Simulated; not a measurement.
# GePH (singlet): one geometry, many settings at a displaced geometry (v2), part 2 of 2

Gaussian basis; the settings change from run to run. The steps go on from the part before.

## 4. MP2 on RHF/6-31G

File in.yaml:

```yaml
crystal:
  periodic: [false, false, false]
  atoms:
    - {symbol: Ge, position_ang: [0.084376, 0.005225, 0.152798]}
    - {symbol: P, position_ang: [-0.080498, 0.013599, -1.830709]}
    - {symbol: H, position_ang: [-0.003878, -0.018825, 1.677911]}
basis:
  gaussian: {orbitals: 6-31G}
magnetization: {spin_polarized: false}
correlation: {method: mp2, electrons: all}
```

Started as:

```sh
$ dft run in.yaml --threads 1 --pin off --events-out ev --progress --plain --max-ram 2393MiB
```

Standard output:

```text
Functional definition: HF
  name "HF"
  cite "Fock, Z. Phys. 61, 126 (1930) doi:10.1007/BF01340294"
  parent pbe
  exchange = exact_x
  correlation = 0
422 factors; integrals over basis functions are off by at most 4.0e-4 eV
mean field evaluation 1: about -65747.3582 eV, gradient 1.8e1 eV
mean field evaluation 2: about -65747.3622 eV, gradient 1.8e1 eV
mean field evaluation 4: about -65748.8273 eV, gradient 1.5e0 eV
mean field evaluation 8: about -65748.8465 eV, gradient 1.2e-3 eV
mean field -65748.84653998 eV, -2416.2255441755 hartree, gradient 3.8e-6 eV, S^2 0.000000; 0 other end points of the search recorded, 0 dependent functions left out; unrestricted orbitals would lower it
mean field evaluation 16: about -65749.1429 eV, gradient 6.9e-2 eV
reference -65748.84653998 eV, -2416.2255441755 hartree; 24, 24 occupied and 20, 20 virtual orbitals, 422 factors
second order -9.41619463 eV of doubles, -0.00000000 eV of singles
Total energy: -65758.26273461 eV, -2416.5715829455 hartree
```

It took 1 s on 1 thread of AMD EPYC, shared host.

## 5. BCCD on RHF/STO-3G

Changes to in.yaml since step 4:

```diff
@@ -7,4 +7,5 @@
 basis:
-  gaussian: {orbitals: 6-31G}
+  gaussian: {orbitals: STO-3G, fitting: {mean_field: def2-universal-jkfit}}
 magnetization: {spin_polarized: false}
-correlation: {method: mp2, electrons: all}
+correlation: {method: bccd, electrons: outside_noble_gas}
+accuracy: high
```

Launched as before.

Standard output, cut to the lines that bear on the results:

```text
Functional definition: HF
  name "HF"
  cite "Fock, Z. Phys. 61, 126 (1930) doi:10.1007/BF01340294"
  parent pbe
[...]
412 factors; integrals over basis functions are off by at most 1.6e-2 eV
[...]
mean field -65011.76929710 eV, -2389.1384551084 hartree, gradient 1.5e-8 eV, S^2 0.000000; 6 other end points of the search recorded, 0 dependent functions left out; unrestricted orbitals would lower it
determinant -65011.76929710 eV, -2389.1384551084 hartree, with singles and doubles -65015.62743220 eV, -2389.2802389584 hartree
determinant -65004.08630944 eV, -2388.8561105198 hartree, with singles and doubles -65005.58152075 eV, -2388.9110585220 hartree
determinant -65003.93272848 eV, -2388.8504665236 hartree, with singles and doubles -65005.35484722 eV, -2388.9027284232 hartree
19 core orbitals not correlated, not the lowest: weight in the atoms' cores, before any rotation towards them, 0.879 or more for the frozen orbitals, at most 0.069 for the correlated occupied ones
reference -65011.76929710 eV, -2389.1384551084 hartree; 5, 5 occupied and 4, 4 virtual orbitals, 412 factors
second order -3.61269023 eV of doubles, -0.00000000 eV of singles
cycle   1  -3.85286277 eV  change    5.3e-3 eV  update   2.1e-2
[...]
cycle  19  -3.84955407 eV  change  -9.5e-10 eV  update  4.1e-10
WARN: the results are in doubt because among natural orbitals full CI differs from the method by -0.112 eV
Total energy: -65015.61885117 eV, -2389.2799236113 hartree
In doubt: among natural orbitals full CI differs from the method by -0.112 eV
```

It took 1.8 s on 1 thread of AMD EPYC, shared host.

From the report: correlation -3.8496 eV; largest double amplitude 0.21. The program marks this result as in doubt; its last lines say why.

## 6. NEVPT2(10,6)/STO-3G

File in.yaml:

```yaml
crystal:
  periodic: [false, false, false]
  atoms:
    - {symbol: Ge, position_ang: [0.084376, 0.005225, 0.152798]}
    - {symbol: P, position_ang: [-0.080498, 0.013599, -1.830709]}
    - {symbol: H, position_ang: [-0.003878, -0.018825, 1.677911]}
basis:
  gaussian: {orbitals: STO-3G, fitting: {mean_field: def2-universal-jkfit}, point_charges: [{charge: -1.00, position_ang: [3.343, 0.070, 0.079]}]}
correlation: {method: sc_nevpt2, electrons: outside_noble_gas, active_space: {window: {electrons: 10, orbitals: 6}}}
accuracy: high
```

The command is unchanged.

Standard output:

```text
Functional definition: HF
  name "HF"
  cite "Fock, Z. Phys. 61, 126 (1930) doi:10.1007/BF01340294"
  parent pbe
  exchange = exact_x
  correlation = 0
412 factors; integrals over basis functions are off by at most 1.6e-2 eV
mean field evaluation 1: about -65009.6767 eV, gradient 2.2e1 eV
mean field evaluation 2: about -65008.5371 eV, gradient 2.9e1 eV
mean field evaluation 4: about -65011.9663 eV, gradient 4.1e-1 eV
mean field evaluation 8: about -65011.9709 eV, gradient 1.7e-8 eV
mean field evaluation 16: about -64997.1029 eV, gradient 1.5e1 eV
mean field -65011.97088928 eV, -2389.1458634845 hartree, gradient 1.7e-8 eV, S^2 0.000000; 3 other end points of the search recorded, 0 dependent functions left out; unrestricted orbitals would lower it
reference -65011.97088928 eV, -2389.1458634845 hartree; 24, 24 occupied and 4, 4 virtual orbitals, 412 factors
state -65013.00309058 eV, -2389.1837961827 hartree
state -65013.00309058 eV, -2389.1837961827 hartree; corrected -65014.92602314 eV, -2389.2544626507 hartree
Total energy: -65014.92602314 eV, -2389.2544626507 hartree
```

It took 1.7 s on 1 thread of AMD EPYC, shared host.

From the report: 36 determinants; active occupations 2.00, 2.00, 2.00, 2.00, 1.85, 0.16.

## 7. BCCD on UHF/6-31G*

File in.yaml:

```yaml
crystal:
  periodic: [false, false, false]
  atoms:
    - {symbol: Ge, position_ang: [0.084376, 0.005225, 0.152798]}
    - {symbol: P, position_ang: [-0.080498, 0.013599, -1.830709]}
    - {symbol: H, position_ang: [-0.003878, -0.018825, 1.677911]}
basis:
  gaussian: {orbitals: "6-31G*"}
magnetization: {spin_polarized: true, initial_magnetization: 0}
correlation: {method: bccd, electrons: valence, diis_vectors: 4}
```

The command is unchanged.

Standard output, cut to the lines that bear on the results:

```text
Functional definition: HF
  name "HF"
  cite "Fock, Z. Phys. 61, 126 (1930) doi:10.1007/BF01340294"
  parent pbe
[...]
507 factors; integrals over basis functions are off by at most 6.7e-4 eV
[...]
mean field -65751.37573100 eV, -2416.3184902312 hartree, gradient 2.0e-6 eV, S^2 0.760794; 5 other end points of the search recorded, 0 dependent functions left out
determinant -65751.37573100 eV, -2416.3184902312 hartree, with singles and doubles -65761.30714875 eV, -2416.6834631015 hartree
determinant -65748.84523968 eV, -2416.2254963901 hartree, with singles and doubles -65758.05041441 eV, -2416.5637803222 hartree
determinant -65748.67332197 eV, -2416.2191785309 hartree, with singles and doubles -65757.89670200 eV, -2416.5581314951 hartree
14 core orbitals not correlated: weight in the atoms' cores, before any rotation towards them, 1.000 or more for the frozen orbitals, at most 0.000 for the correlated occupied ones
reference -65751.37573100 eV, -2416.3184902312 hartree; 10, 10 occupied and 32, 32 virtual orbitals, 507 factors
second order -9.12936371 eV of doubles, -0.00000000 eV of singles
cycle   1  -9.90665061 eV  change    2.5e-2 eV  update   7.0e-2
[...]
cycle  14  -9.93506038 eV  change   -9.6e-6 eV  update   1.7e-5
WARN: the results are in doubt because among natural orbitals full CI differs from the method by -0.086 eV
Total energy: -65761.31079139 eV, -2416.6835969662 hartree
In doubt: among natural orbitals full CI differs from the method by -0.086 eV
```

Wall time 16 s (1 thread of AMD EPYC, shared host).

From the report: ⟨S²⟩ of the determinant 0.761 (pure singlet: 0.00); correlation -9.9351 eV; largest double amplitude 0.12. The determinant is far from a pure spin state, so its energy mixes those of several spin states (harmless only where they are near-degenerate, as at dissociation). Mind the lines of doubt at the end of the log.

## 8. CISD/cc-pVDZ

File in.yaml:

```yaml
crystal:
  periodic: [false, false, false]
  atoms:
    - {symbol: Ge, position_ang: [0.084376, 0.005225, 0.152798]}
    - {symbol: P, position_ang: [-0.080498, 0.013599, -1.830709]}
    - {symbol: H, position_ang: [-0.003878, -0.018825, 1.677911]}
basis:
  gaussian: {orbitals: cc-pVDZ}
correlation: {active_space: {ras: {orbitals: [5, 0, 26], electrons: 10, max_holes: 2, max_particles: 2}, fixed_orbitals: true}}
```

Same command.

Standard output:

```text
Functional definition: HF
  name "HF"
  cite "Fock, Z. Phys. 61, 126 (1930) doi:10.1007/BF01340294"
  parent pbe
  exchange = exact_x
  correlation = 0
563 factors; integrals over basis functions are off by at most 1.2e-3 eV
mean field evaluation 1: about -65757.4102 eV, gradient 1.6e1 eV
mean field evaluation 2: about -65757.4151 eV, gradient 1.6e1 eV
mean field evaluation 4: about -65758.6754 eV, gradient 1.7e0 eV
mean field evaluation 8: about -65758.7047 eV, gradient 5.7e-4 eV
mean field -65758.70472264 eV, -2416.5878257059 hartree, gradient 1.1e-6 eV, S^2 0.000000; 0 other end points of the search recorded, 0 dependent functions left out
reference -65758.70472264 eV, -2416.5878257059 hartree; 24, 24 occupied and 26, 26 virtual orbitals, 563 factors
state -65764.32791221 eV, -2416.7944741111 hartree
Total energy: -65764.32791221 eV, -2416.7944741111 hartree
```

Wall time 1.5 s (1 thread of AMD EPYC, shared host).

From the report: 12,385 determinants.

## 9. CCSD(T) on RHF/def2-SVPD

File in.yaml:

```yaml
crystal:
  periodic: [false, false, false]
  atoms:
    - {symbol: Ge, position_ang: [0.084376, 0.005225, 0.152798]}
    - {symbol: P, position_ang: [-0.080498, 0.013599, -1.830709]}
    - {symbol: H, position_ang: [-0.003878, -0.018825, 1.677911]}
basis:
  gaussian: {orbitals: def2-SVPD}
magnetization: {spin_polarized: false}
correlation: {method: ccsd_t, electrons: valence}
accuracy: high
scf: {omitted_lower_state_checks: [cluster_reference]}
```

Launched as before.

Standard output, cut to the lines that bear on the results:

```text
Functional definition: HF
  name "HF"
  cite "Fock, Z. Phys. 61, 126 (1930) doi:10.1007/BF01340294"
  parent pbe
[...]
1161 factors; integrals over basis functions are off by at most 4.3e-9 eV
[...]
mean field -65749.47402829 eV, -2416.2486039457 hartree, gradient 1.3e-8 eV, S^2 0.000000; 0 other end points of the search recorded, 0 dependent functions left out; unrestricted orbitals would lower it
14 core orbitals not correlated: weight in the atoms' cores, before any rotation towards them, 1.000 or more for the frozen orbitals, at most 0.000 for the correlated occupied ones
reference -65749.47402829 eV, -2416.2486039457 hartree; 10, 10 occupied and 46, 46 virtual orbitals, 1161 factors
second order -9.65844766 eV of doubles, -0.00000000 eV of singles
cycle   1  -9.35984146 eV  change    3.0e-1 eV  update   1.1e-1
[...]
cycle  24  -9.85795340 eV  change  -3.8e-10 eV  update  9.2e-10
perturbative correction -0.52618892 eV, -0.0193370861 hartree
Total energy: -65759.85817061 eV, -2416.6302141373 hartree
Checks for a lower state left out: cluster_reference
```

Wall time 6.5 s (1 thread of AMD EPYC, shared host).

From the report: correlation -10.3841 eV; T1 0.017; largest double amplitude 0.11.

## 10. MP2 on UHF/cc-pVDZ

File in.yaml:

```yaml
crystal:
  periodic: [false, false, false]
  atoms:
    - {symbol: Ge, position_ang: [0.084376, 0.005225, 0.152798]}
    - {symbol: P, position_ang: [-0.080498, 0.013599, -1.830709]}
    - {symbol: H, position_ang: [-0.003878, -0.018825, 1.677911]}
basis:
  gaussian: {orbitals: cc-pVDZ, point_charges: [{charge: -0.50, position_ang: [4.566, -0.690, 0.262]}]}
magnetization: {spin_polarized: true, initial_magnetization: 0}
correlation: {method: mp2, electrons: outside_noble_gas}
```

Same command.

Standard output, cut to the lines that bear on the results:

```text
Functional definition: HF
  name "HF"
  cite "Fock, Z. Phys. 61, 126 (1930) doi:10.1007/BF01340294"
  parent pbe
[...]
563 factors; integrals over basis functions are off by at most 1.2e-3 eV
[...]
mean field -65758.94604554 eV, -2416.5966941592 hartree, gradient 2.8e-6 eV, S^2 0.702620; 2 other end points of the search recorded, 0 dependent functions left out
19 core orbitals not correlated: weight in the atoms' cores, before any rotation towards them, 0.998 or more for the frozen orbitals, at most 0.001 for the correlated occupied ones
reference -65758.94604554 eV, -2416.5966941592 hartree; 5, 5 occupied and 26, 26 virtual orbitals, 563 factors
second order -4.71484296 eV of doubles, -0.00000000 eV of singles
Total energy: -65763.66088851 eV, -2416.7699614422 hartree
```

It took 2.9 s on 1 thread of AMD EPYC, shared host.

From the report: ⟨S²⟩ of the determinant 0.703 (pure singlet: 0.00). The determinant is far from a pure spin state, so its energy mixes those of several spin states (harmless only where they are near-degenerate, as at dissociation).

## 11. All runs side by side

 † marks a result that the program doubts.

| level | correlated | functions | energy (eV) | time |
| --- | --- | --- | --- | --- |
| MRCISD+Q(6,4)/6-31G (mean of several states) | outside noble gas | 44 | -65750.0211 | 7.5 s |
| HF/def2-SVP |  | 55 | -65749.3952 | 1.1 s |
| MP2 on RHF/6-31G | all | 44 | -65758.2627 | 1 s |
| BCCD on RHF/STO-3G † | outside noble gas | 28 | -65015.6189 | 1.8 s |
| NEVPT2(10,6)/STO-3G (beside a point charge) | outside noble gas | 28 | -65014.9260 | 1.7 s |
| BCCD on UHF/6-31G* † | valence | 56 | -65761.3108 | 16 s |
| CISD/cc-pVDZ | outside noble gas | 50 | -65764.3279 | 1.5 s |
| CCSD(T) on RHF/def2-SVPD | valence | 70 | -65759.8582 | 6.5 s |
| MP2 on UHF/cc-pVDZ (beside a point charge) | outside noble gas | 50 | -65763.6609 | 2.9 s |

## 12. Outcome

What follows sums up all 2 parts.

| quantity | value |
| --- | --- |
| runs | 9 |
| quickest | MP2 on RHF/6-31G, 1 s |
| slowest | BCCD on UHF/6-31G* †, 16 s |

In words: Total energies in different bases, with other cores or another treatment of relativity can't be set against each other. BCCD on UHF/6-31G* † took 16 times as long as MP2 on RHF/6-31G; the jobs differ in more than the method.
